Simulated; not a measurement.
# EuS3 under changes of volume

One of the cells (19.427 Å³/atom); the others are scaled copies at fixed shape and fractional positions:

```xyz
4
Lattice="-1.9582 1.9582 5.0660 1.9582 -1.9582 5.0660 1.9582 1.9582 -5.0660" Properties=species:S:1:pos:R:3 pbc="T T T"
Eu    0.0000    0.0000    0.0000
S     0.0000    0.0000    5.0660
S     1.9582    0.0000    2.5330
S     0.0000    1.9582    2.5330
```

The cell comes from a database or a generator and needn't be the stable form of this composition.

```yaml
Program: an electronic-structure code
Functional: PBE
Potentials_or_basis: built-in PAW
Cutoff: "420 eV (not typed: the program's choice for these potentials)"
k_mesh: 10 × 10 × 10
Occupations: fermi-dirac, width 0.05 eV
Spin: collinear spin, ferromagnetic start
Starting_moments: "[7.0, 0.0, 0.0, 0.0] μB"
```

```tsv
volume (Å³/atom)	energy over the lowest point (meV/atom)	pressure (GPa)	moment (μB per cell)
18.261	?	?	?
18.650	10.64	3.9	6.09
19.038	3.38	2.2	6.09
19.427	0.00	0.7	6.10
19.815	0.12	-0.7	6.10
20.204	3.39	-1.9	6.11
20.592	9.48	-3.0	6.11
```

Task: What does the run at 18.261 Å³/atom give?

Result: Energy over the lowest point 22.23 meV/atom; pressure 5.8 GPa; moment 6.08 μB per cell.

Worked out: A Birch-Murnaghan fit of order 3 (a polynomial in V^(-2/3)) to the other rows has its minimum at 19.60 Å³/atom with B0 = V·E''(V) = 69 GPa and B' = 4.4 at fixed shape and positions, which overstates the stiffness. It gives 22.25 meV/atom at 18.261 Å³/atom, against the run's 22.23, and -dE/dV = 5.7 GPa, against 5.8. A straight line through the other rows of the moment, of slope 0.0118 μB per Å³/atom, extrapolates to 6.08 μB, against the run's 6.08.

Energies are extrapolated to zero smearing.

Caveats: a cell with one magnetic atom can't hold antiferromagnetic order, which such compounds often take; without U or exact exchange the f levels are misplaced, which can close gaps and shift moments and volumes.

Time and hardware: 7 timed runs behind this (PBE single point; inputs of 4 atoms) took 38 to 51 s of wall time each (median 43 s), on 2 threads of Intel Xeon at 2.5 GHz (Skylake/Cascade Lake). Launch command: `dft run input.yaml --threads 2 --pin off --max-ram 5120MiB --backend cpu --events-out ev --progress --plain --runs-dir out`. The hosts were shared, so the times are rough. The program was a development build.
